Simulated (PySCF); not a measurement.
# C₁₀H₈: electronic excitations at several levels of theory

How much do the electronic excitations of C₁₀H₈ (`c1ccc2ccccc2c1`) depend on the level of theory, and what does each level cost?

Programs: PySCF 2.14.0, with density-fitted response routines of our own. Each step states its level of theory. These are calculated values for one molecule in the gas phase, unless marked as measured. Atoms are numbered from 0 throughout.

**Experimental background.**

Naphthalene (C₁₀H₈), the single molecule: measured energies and infrared bands

Q: How much energy does it take to ionise the molecule?
A: The ion signal at m/z = 128 sets in at 8.15 ± 0.05 eV when the energy of synchrotron photons is scanned [1]. The molecules were made from 1-indenyl and methyl radicals in a reactor at 1425 K and then expanded supersonically [1]. They were identified as naphthalene because a reference curve for that isomer reproduces the signal, and the onset agrees with the adiabatic ionisation energy which the paper quotes from earlier work [1].

Q: Where does the first electronic excitation begin?
A: The 0–0 band of S₁ ← S₀ was placed at 32028.18 cm⁻¹, or about 4.0 eV, by two-colour resonant ionisation in a supersonic argon beam [4]. It joins the lowest vibrational levels of the two states, so it is to be compared with an adiabatic energy that includes zero-point terms. The figure is roughly 10 cm⁻¹ above the usual gas-phase origin, which is about the size of the correction from air to vacuum wavelengths and may come from it.

Q: Which infrared bands does the cold, isolated molecule show?
A: Ion-dip spectroscopy of molecules cooled in an argon jet gives bands at 618.2, 782.7, 956.0, 1007.7, 1127.4, 1264.0 and 1387.9 cm⁻¹ [2]. The strongest, at 782.7 cm⁻¹, is the out-of-plane bend of all the C–H bonds, and the position is that of the middle component of a triplet [2]. Harmonic frequencies should lie above the measured ones, by roughly 1–3% for bands in this range and about 4% for C–H stretches.

Q: What changes when the molecule sits in water ice?
A: In porous amorphous ice deposited at 20 K, with one naphthalene to 60 waters, reflection-absorption spectra show bands at 798, 1011, 1130, 1213, 1250, 1271, 1390, 1512 and 1599 cm⁻¹ [3]. The band at 798 cm⁻¹ is probably the same bend that lies at 782.7 cm⁻¹ in the jet. The difference of about 15 cm⁻¹ may be due to the surrounding water, so the jet value is the better one for a free molecule.

Q: Are the C–H stretches seen in the ice?
A: Yes, at 3060 and 3072 cm⁻¹, together with a further band at 970 cm⁻¹ [3]. Broad absorption by the ice obscured this group at first, and the three bands were identified in difference spectra, as losses, once hydrogen atoms had consumed part of the naphthalene [3].

Sources

[1] "Molecular mass growth through ring expansion in polycyclic aromatic hydrocarbons via radical–radical reactions" (2019, doi:10.1038/s41467-019-11652-5)
[2] "Anharmonicity in the mid-infrared spectra of polycyclic aromatic hydrocarbons: Molecular beam spectroscopy and calculations" (2019, arXiv:1907.09351)
[3] "Penetration of Non-energetic Hydrogen Atoms into Amorphous Solid Water and their Reaction with Embedded Benzene and Naphthalene" (2022, arXiv:2205.15472)
[4] "High-resolution IR absorption spectroscopy of polycyclic aromatic hydrocarbons: the realm of anharmonicity" (2015, arXiv:1510.04948)

This is context; the session makes no direct comparison.

## Step 1: The molecule as given

18 atoms, charge 0, multiplicity 1; geometry from: GFN2-xTB.

Bonds of the start (Å): C0–C1 1.40, C1–C2 1.37, C2–C3 1.41, C3–C4 1.41, C4–C5 1.37, C5–C6 1.40, C6–C7 1.37, C7–C8 1.41, C8–C9 1.41, C9–C0 1.37, C8–C3 1.42, C0–H10 1.08, C1–H11 1.08, C2–H12 1.08, C4–H13 1.08, C5–H14 1.08, C6–H15 1.08, C7–H16 1.08, C9–H17 1.08.

## Step 2: Optimising the geometry at PBE0-D3(BJ)/def2-SVP

What the job is given:

```
{"job": {"xc": "PBE0", "basis": "def2-SVP", "d3": "d3bj", "grid": 2, "kind": "geom"}, "charge": 0, "multiplicity": 1}
C      2.257200     1.105800    -0.053500
C      2.498750    -0.273990     0.041730
C      1.455690    -1.155530     0.088040
C      0.122270    -0.697770     0.044430
C     -0.976570    -1.581490     0.085180
C     -2.257130    -1.106280     0.045620
C     -2.498820     0.274480    -0.033850
C     -1.455770     1.156080    -0.079160
C     -0.122040     0.697810    -0.044440
C      0.976640     1.580940    -0.094060
H      3.094350     1.787690    -0.093350
H      3.517830    -0.631230     0.076980
H      1.636420    -2.218920     0.159850
H     -0.785210    -2.643600     0.147870
H     -3.094200    -1.788750     0.076160
H     -3.517980     0.632290    -0.059800
H     -1.636570     2.220030    -0.141880
H      0.785360     2.642490    -0.165840
```

What it wrote:

```text
step   0  E = -385.17668710  max force = 0.008640
step   1  E = -385.17834103  max force = 0.001029
step   2  E = -385.17834781  max force = 0.001531
step   3  E = -385.17837223  max force = 0.000289
step   4  E = -385.17837331  max force = 0.000169
optimisation converged
```

It took 1.8 min on 8 threads of Arm Neoverse N1, shared host.

Step by step:

| step | energy from step 0 (eV) | largest force component (eV/Å) |
| --- | --- | --- |
| 0 | 0.0000 | 0.4443 |
| 1 | -0.0450 | 0.0529 |
| 2 | -0.0452 | 0.0787 |
| 3 | -0.0459 | 0.0149 |
| 4 | -0.0459 | 0.0087 |

Close pairs (by a distance rule), those that changed most:

```csv
bond,before (Å),after (Å),change (Å)
C4–H13,1.081,1.093,+0.012
C7–H16,1.081,1.093,+0.012
C2–H12,1.081,1.093,+0.012
C9–H17,1.081,1.093,+0.012
C0–H10,1.080,1.093,+0.012
C6–H15,1.080,1.093,+0.012
C1–H11,1.080,1.093,+0.012
C5–H14,1.080,1.093,+0.012
```

The final coordinates are the input of the step that follows.

```
                         at the end point                value
  point group (found at 0.08 Å tolerance)                  D2h
rotational constants (GHz, main isotopes)  3.124, 1.233, 0.884
                        dipole moment (D)                 0.00
```

## Step 3: TDDFT and polarisability: CAM-B3LYP/def2-SVPD

What the job is given:

```
{"job": {"kind": "uv", "xc": "CAM-B3LYP", "basis": "def2-SVPD", "nstates": 12, "ntriplets": 4}, "charge": 0, "multiplicity": 1}
C      2.272418     1.113955    -0.050033
C      2.515582    -0.276729     0.038287
C      1.464944    -1.162842     0.084352
C      0.122944    -0.703218     0.044524
C     -0.983114    -1.591123     0.089971
C     -2.272084    -1.113583     0.049705
C     -2.515668     0.277073    -0.038005
C     -1.464889     1.162982    -0.083954
C     -0.123088     0.702704    -0.044495
C      0.983065     1.590473    -0.090341
H      3.114765     1.808906    -0.086263
H      3.543935    -0.644543     0.069924
H      1.649904    -2.238200     0.152638
H     -0.791954    -2.665438     0.157741
H     -3.114563    -1.808382     0.085304
H     -3.544040     0.644904    -0.069024
H     -1.649508     2.238432    -0.151712
H      0.791572     2.664678    -0.158638
```

Level: TDDFT CAM-B3LYP/def2-SVPD, vertical, gas phase, core orbitals frozen in the response.

What it wrote:

```text
coarse grid: 15824 points
cycle   1  E = -385.2892719600  dE =  2.052e+00  |g| = 2.957e-01  |ddm| = 3.103e+01
cycle   2  E = -385.3112971570  dE = -2.203e-02  |g| = 1.774e-01  |ddm| = 6.136e+00
cycle   3  E = -385.3196851118  dE = -8.388e-03  |g| = 3.808e-02  |ddm| = 1.419e+00
cycle   4  E = -385.3200934379  dE = -4.083e-04  |g| = 1.046e-02  |ddm| = 3.746e-01
cycle   5  E = -385.3201191651  dE = -2.573e-05  |g| = 2.311e-03  |ddm| = 6.810e-02
cycle   6  E = -385.3201210317  dE = -1.867e-06  |g| = 6.609e-04  |ddm| = 1.243e-02
final grid: 155056 points
cycle   7  E = -385.4024973289  dE = -4.301e-05  |g| = 3.241e-03  |ddm| = 6.996e-01
cycle   8  E = -385.4024982654  dE = -9.366e-07  |g| = 2.865e-03  |ddm| = 4.395e-02
cycle   9  E = -385.4025004666  dE = -2.201e-06  |g| = 4.966e-04  |ddm| = 2.200e-02
cycle  10  E = -385.4025005223  dE = -5.569e-08  |g| = 2.206e-04  |ddm| = 2.952e-03
cycle  11  E = -385.4025005358  dE = -1.354e-08  |g| = 3.500e-05  |ddm| = 1.702e-03
cycle  12  E = -385.4025005362  dE = -3.630e-10  |g| = 1.243e-05  |ddm| = 3.124e-04
converged SCF energy = -385.4025005362

Static polarisability (au): isotropic 116.301, principal 62.313 121.377 165.213

Singlet excitations
state   eV       nm        f      main configurations
  1   4.6038    269.3   0.00001   H->L+1 0.49, H-1->L 0.49
  2   4.6518    266.5   0.07066   H->L 0.93
  3   6.1109    202.9   1.35915   H-1->L 0.48, H->L+1 0.48
  4   6.1889    200.3   0.00000   H->L+3 0.97
  5   6.3550    195.1   0.24854   H-1->L+1 0.90
  6   6.3887    194.1   0.00000   H->L+2 0.94
  7   6.4579    192.0   0.00000   H-1->L+3 0.57, H-2->L+1 0.35
  8   6.5800    188.4   0.00000   H-2->L 0.97
  9   6.7924    182.5   0.00000   H->L+4 0.95
 10   6.9100    179.4   0.00000   H->L+5 0.90
 11   7.0575    175.7   0.00000   H-3->L 0.96
 12   7.1831    172.6   0.02356   H-1->L+2 0.89

Triplet excitations (Tamm-Dancoff, eV): 3.0592 4.1379 4.3903 4.4145
```

Wall time 2.2 min (8 threads of Arm Neoverse N1, shared host).

Frontier orbitals and where they lie:

```
orbital      eV                      atoms
 HOMO−3  -10.83   C3 13 %, C8 13 %, C9 8 %
 HOMO−2   -9.60  C3 13 %, C8 13 %, C4 12 %
 HOMO−1   -8.25  C8 15 %, C3 15 %, C1 13 %
   HOMO   -7.45  C2 14 %, C9 14 %, C4 14 %
   LUMO   -0.22  C7 12 %, C4 12 %, C9 12 %
 LUMO+1    0.57  C3 13 %, C8 13 %, C0 12 %
 LUMO+2    1.51     C7 7 %, C9 7 %, C4 7 %
```

With each of the 12 states as a Gaussian band of 0.4 eV half-width at 1/e, the curve within the window shown has maxima at 267 nm (ε 2,900), 202 nm (ε 62,000) L/(mol cm). Beyond the last state computed it falls off for lack of states. The curve at chosen wavelengths:

nm, ε (L/mol/cm) and a bar:
```
      166        548 
      172       1062 
      177       1777 #
      183       6664 ###
      189      22272 ###########
      195      46425 #######################
      200      60632 ##############################
      206      57865 #############################
      212      38918 ###################
      217      22192 ###########
      223       8927 ####
      229       2938 #
      235       1004 
      240        751 
      246       1127 
      252       1796 #
      258       2441 #
      263       2780 #
      269       2837 #
      275       2540 #
      280       2121 #
      286       1558 #
      292       1046 
      298        650 
      303        415 
      309        230
```

Ground-state properties from the same run:

```csv
property,computed
dipole moment (D),0.00
polarisability (Å³),17.23
HOMO–LUMO gap (eV),7.24
−ε(HOMO) (eV),7.45
```

## Step 4: Ultraviolet spectrum: PBE0/def2-SVPD

The job, as its differences from that of step 3:

```diff
@@ -1,2 +1,2 @@
-{"job": {"kind": "uv", "xc": "CAM-B3LYP", "basis": "def2-SVPD", "nstates": 12, "ntriplets": 4}, "charge": 0, "multiplicity": 1}
+{"job": {"kind": "uv", "xc": "PBE0", "basis": "def2-SVPD", "nstates": 12, "ntriplets": 4}, "charge": 0, "multiplicity": 1}
 C      2.272418     1.113955    -0.050033
```

Level: TDDFT PBE0/def2-SVPD, vertical, gas phase, core orbitals frozen in the response.

What it wrote:

```text
coarse grid: 15824 points
cycle   1  E = -385.0759148302  dE =  1.688e+00  |g| = 3.477e-01  |ddm| = 2.118e+01
cycle   2  E = -385.0809385653  dE = -5.024e-03  |g| = 3.392e-01  |ddm| = 5.386e+00
cycle   3  E = -385.1134333857  dE = -3.249e-02  |g| = 3.419e-02  |ddm| = 2.111e+00
cycle   4  E = -385.1135300982  dE = -9.671e-05  |g| = 2.792e-02  |ddm| = 3.356e-01
cycle   5  E = -385.1137184943  dE = -1.884e-04  |g| = 6.139e-03  |ddm| = 1.233e-01
cycle   6  E = -385.1137271731  dE = -8.679e-06  |g| = 2.494e-03  |ddm| = 3.966e-02
final grid: 155056 points
cycle   7  E = -385.1718071704  dE = -3.983e-05  |g| = 8.022e-03  |ddm| = 5.403e-01
cycle   8  E = -385.1717988519  dE =  8.319e-06  |g| = 9.922e-03  |ddm| = 1.034e-01
cycle   9  E = -385.1718246506  dE = -2.580e-05  |g| = 1.684e-03  |ddm| = 4.244e-02
cycle  10  E = -385.1718254146  dE = -7.640e-07  |g| = 3.169e-04  |ddm| = 9.889e-03
cycle  11  E = -385.1718254386  dE = -2.398e-08  |g| = 1.129e-04  |ddm| = 2.233e-03
cycle  12  E = -385.1718254416  dE = -3.057e-09  |g| = 2.220e-05  |ddm| = 5.339e-04
cycle  13  E = -385.1718254417  dE = -1.181e-10  |g| = 1.562e-06  |ddm| = 1.167e-04
converged SCF energy = -385.1718254417

Static polarisability (au): isotropic 116.857, principal 62.099 121.656 166.816

Singlet excitations
state   eV       nm        f      main configurations
  1   4.4568    278.2   0.05912   H->L 0.94
  2   4.5351    273.4   0.00000   H->L+1 0.50, H-1->L 0.49
  3   5.7724    214.8   0.00000   H->L+2 0.71, H-2->L 0.29
  4   6.0208    205.9   1.30897   H-1->L 0.49, H->L+1 0.48
  5   6.2278    199.1   0.19206   H-1->L+1 0.91
  6   6.2436    198.6   0.00000   H->L+3 0.98
  7   6.3137    196.4   0.00000   H-1->L+2 0.58, H-2->L+1 0.39
  8   6.4283    192.9   0.00000   H-2->L 0.69, H->L+2 0.28
  9   6.6345    186.9   0.00000   H->L+4 0.92
 10   6.7037    184.9   0.00000   H-3->L 0.93
 11   6.7313    184.2   0.00000   H->L+5 0.97
 12   6.9039    179.6   0.00000   H-5->L 0.98

Triplet excitations (Tamm-Dancoff, eV): 2.9844 4.0344 4.3112 4.3615
```

It took 1.8 min on 8 threads of Arm Neoverse N1, shared host.

Key values: HOMO -6.36 eV, LUMO -1.25 eV; lowest singlet 4.46 eV.

## Step 5: TDDFT and polarisability: PBE/def2-SVPD

The job, as its differences from that of step 4:

```diff
@@ -1,2 +1,2 @@
-{"job": {"kind": "uv", "xc": "PBE0", "basis": "def2-SVPD", "nstates": 12, "ntriplets": 4}, "charge": 0, "multiplicity": 1}
+{"job": {"kind": "uv", "xc": "PBE", "basis": "def2-SVPD", "nstates": 12, "ntriplets": 4}, "charge": 0, "multiplicity": 1}
 C      2.272418     1.113955    -0.050033
```

Method: TDDFT PBE/def2-SVPD, vertical, gas phase, core orbitals frozen in the response.

What it wrote:

```text
coarse grid: 15824 points
cycle   1  E = -384.9653158719  dE =  1.274e+00  |g| = 5.318e-01  |ddm| = 3.049e+01
cycle   2  E = -384.8877066118  dE =  7.761e-02  |g| = 7.505e-01  |ddm| = 9.717e+00
cycle   3  E = -385.0511257344  dE = -1.634e-01  |g| = 8.468e-02  |ddm| = 4.984e+00
cycle   4  E = -385.0521249718  dE = -9.992e-04  |g| = 5.888e-02  |ddm| = 7.983e-01
cycle   5  E = -385.0529897396  dE = -8.648e-04  |g| = 1.625e-02  |ddm| = 2.739e-01
cycle   6  E = -385.0530432875  dE = -5.355e-05  |g| = 8.599e-03  |ddm| = 1.116e-01
cycle   7  E = -385.0530627783  dE = -1.949e-05  |g| = 3.956e-04  |ddm| = 2.780e-02
cycle   8  E = -385.0530628258  dE = -4.752e-08  |g| = 5.620e-05  |ddm| = 3.732e-03
final grid: 155056 points
cycle   9  E = -385.1332165429  dE = -5.736e-05  |g| = 1.236e-02  |ddm| = 9.539e-01
cycle  10  E = -385.1331697803  dE =  4.676e-05  |g| = 1.769e-02  |ddm| = 2.326e-01
cycle  11  E = -385.1332595874  dE = -8.981e-05  |g| = 2.877e-03  |ddm| = 1.244e-01
cycle  12  E = -385.1332617188  dE = -2.131e-06  |g| = 7.557e-04  |ddm| = 1.408e-02
cycle  13  E = -385.1332618626  dE = -1.438e-07  |g| = 2.283e-04  |ddm| = 5.349e-03
cycle  14  E = -385.1332618759  dE = -1.330e-08  |g| = 2.769e-05  |ddm| = 7.418e-04
cycle  15  E = -385.1332618759  dE = -3.638e-11  |g| = 2.328e-05  |ddm| = 1.792e-04
converged SCF energy = -385.1332618759

Static polarisability (au): isotropic 119.529, principal 62.604 124.571 171.412

Singlet excitations
state   eV       nm        f      main configurations
  1   4.0943    302.8   0.04170   H->L 0.92
  2   4.2481    291.9   0.00000   H->L+1 0.50, H-1->L 0.50
  3   5.0523    245.4   0.00000   H->L+2 0.58, H-2->L 0.42
  4   5.7371    216.1   0.00000   H->L+3 1.00
  5   5.7503    215.6   1.17090   H-1->L 0.48, H->L+1 0.47
  6   5.8552    211.8   0.00002   H-1->L+2 0.62, H-2->L+1 0.37
  7   5.8949    210.3   0.13265   H-1->L+1 0.89
  8   5.9248    209.3   0.00000   H-3->L 1.00
  9   6.1239    202.5   0.00000   H-4->L 0.99
 10   6.1353    202.1   0.00000   H->L+4 1.00
 11   6.1721    200.9   0.00000   H->L+5 1.00
 12   6.1863    200.4   0.00000   H-2->L 0.56, H->L+2 0.39

Triplet excitations (Tamm-Dancoff, eV): 2.9620 3.8743 4.0586 4.3673
```

Run time: 74 s. Hardware: 8 threads of Arm Neoverse N1, shared host.

In short: HOMO -5.50 eV, LUMO -2.07 eV; lowest singlet 4.09 eV.

## Step 6: TDDFT and polarisability: B3LYP/def2-SVPD

The job, as its differences from that of step 5:

```diff
@@ -1,2 +1,2 @@
-{"job": {"kind": "uv", "xc": "PBE", "basis": "def2-SVPD", "nstates": 12, "ntriplets": 4}, "charge": 0, "multiplicity": 1}
+{"job": {"kind": "uv", "xc": "B3LYP", "basis": "def2-SVPD", "nstates": 12, "ntriplets": 4}, "charge": 0, "multiplicity": 1}
 C      2.272418     1.113955    -0.050033
```

With the program's defaults for keys left out, this is: TDDFT B3LYP/def2-SVPD, vertical, gas phase, core orbitals frozen in the response.

What it wrote:

```text
coarse grid: 15824 points
cycle   1  E = -385.5067977066  dE =  1.589e+00  |g| = 4.019e-01  |ddm| = 3.338e+01
cycle   2  E = -385.5027841677  dE =  4.014e-03  |g| = 4.307e-01  |ddm| = 8.833e+00
cycle   3  E = -385.5559925306  dE = -5.321e-02  |g| = 4.138e-02  |ddm| = 3.113e+00
cycle   4  E = -385.5561658751  dE = -1.733e-04  |g| = 3.177e-02  |ddm| = 4.901e-01
cycle   5  E = -385.5564064811  dE = -2.406e-04  |g| = 8.387e-03  |ddm| = 1.544e-01
cycle   6  E = -385.5564223044  dE = -1.582e-05  |g| = 3.536e-03  |ddm| = 6.790e-02
cycle   7  E = -385.5564256151  dE = -3.311e-06  |g| = 7.856e-05  |ddm| = 1.302e-02
final grid: 155056 points
cycle   8  E = -385.6353803269  dE = -5.688e-05  |g| = 5.001e-03  |ddm| = 1.062e+00
cycle   9  E = -385.6353783236  dE =  2.003e-06  |g| = 5.720e-03  |ddm| = 8.001e-02
cycle  10  E = -385.6353875983  dE = -9.275e-06  |g| = 7.817e-04  |ddm| = 4.168e-02
cycle  11  E = -385.6353877435  dE = -1.452e-07  |g| = 2.701e-04  |ddm| = 4.289e-03
cycle  12  E = -385.6353877618  dE = -1.827e-08  |g| = 8.381e-05  |ddm| = 2.038e-03
cycle  13  E = -385.6353877634  dE = -1.633e-09  |g| = 2.424e-05  |ddm| = 4.919e-04
cycle  14  E = -385.6353877636  dE = -1.431e-10  |g| = 1.695e-06  |ddm| = 1.118e-04
converged SCF energy = -385.6353877636

Static polarisability (au): isotropic 118.079, principal 62.553 122.970 168.714

Singlet excitations
state   eV       nm        f      main configurations
  1   4.3549    284.7   0.05537   H->L 0.94
  2   4.4522    278.5   0.00000   H->L+1 0.50, H-1->L 0.49
  3   5.5827    222.1   0.00000   H->L+2 0.69, H-2->L 0.31
  4   5.9334    209.0   1.28927   H-1->L 0.49, H->L+1 0.48
  5   5.9534    208.3   0.00000   H->L+3 0.99
  6   6.1114    202.9   0.17744   H-1->L+1 0.90
  7   6.1789    200.7   0.00001   H-1->L+2 0.60, H-2->L+1 0.37
  8   6.3198    196.2   0.00000   H-2->L 0.68, H->L+2 0.29
  9   6.3426    195.5   0.00000   H->L+4 0.99
 10   6.4200    193.1   0.00000   H->L+5 0.98
 11   6.6402    186.7   0.00000   H-4->L 0.99
 12   6.7203    184.5   0.01170   H-1->L+3 0.98

Triplet excitations (Tamm-Dancoff, eV): 3.0148 4.0079 4.2555 4.3900
```

Run time: 1.8 min. Hardware: 8 threads of Arm Neoverse N1, shared host.

In short: HOMO -6.16 eV, LUMO -1.41 eV; lowest singlet 4.35 eV.

## Step 7: Run by run: electronic excitations

Excitations and ground-state properties, with basis size and wall time:

| run | lowest singlet (eV) | brightest (eV) | f | gap (eV) | α (Å³) | μ (D) | functions | time |
| --- | --- | --- | --- | --- | --- | --- | --- | --- |
| CAM-B3LYP/def2-SVPD | 4.60 | 6.11 | 1.359 | 7.24 | 17.23 | 0.00 | 264 | 2.2 min |
| PBE0/def2-SVPD | 4.46 | 6.02 | 1.309 | 5.11 | 17.32 | 0.00 | 264 | 1.8 min |
| PBE/def2-SVPD | 4.09 | 5.75 | 1.171 | 3.43 | 17.71 | 0.00 | 264 | 74 s |
| B3LYP/def2-SVPD | 4.35 | 5.93 | 1.289 | 4.75 | 17.50 | 0.00 | 264 | 1.8 min |

## Step 8: Summary of results

| quantity | value |
| --- | --- |
| point group | D2h |
| rotational constants (main isotopes) | 3.12, 1.23, 0.88 GHz |
| lowest singlet (CAM-B3LYP/def2-SVPD) | 4.60 eV (269 nm), f = 0.000 |
| brightest single state of those computed | state 3, 6.11 eV, f = 1.359 |
| lowest triplet | 3.06 eV |
| range of the lowest singlet | 4.09 to 4.60 eV |

What this shows: Single values in the summary come from the first sound run of each kind (CAM-B3LYP/def2-SVPD), which need not be the best level. Relaxing lowered the energy by 0.046 eV in 4 steps; the close pair that moved most is C4–H13, from 1.081 to 1.093 Å. The lowest singlet, at 4.60 eV, is HOMO→LUMO+1 0.49, HOMO−1→LUMO 0.49 and is dark; of the 12 states computed, the strongest absorption comes from state 3 at 6.11 eV. The lowest triplet lies 1.54 eV below the lowest singlet (triplets in Tamm-Dancoff, singlets in full TDDFT). The lowest singlet runs from 4.09 eV (PBE/def2-SVPD) to 4.60 eV (CAM-B3LYP/def2-SVPD), while the orbital gap spans 3.43 to 7.24 eV: the excitation energy moves far less from run to run than the orbital gap does. The lowest state need not be the same one in every run.
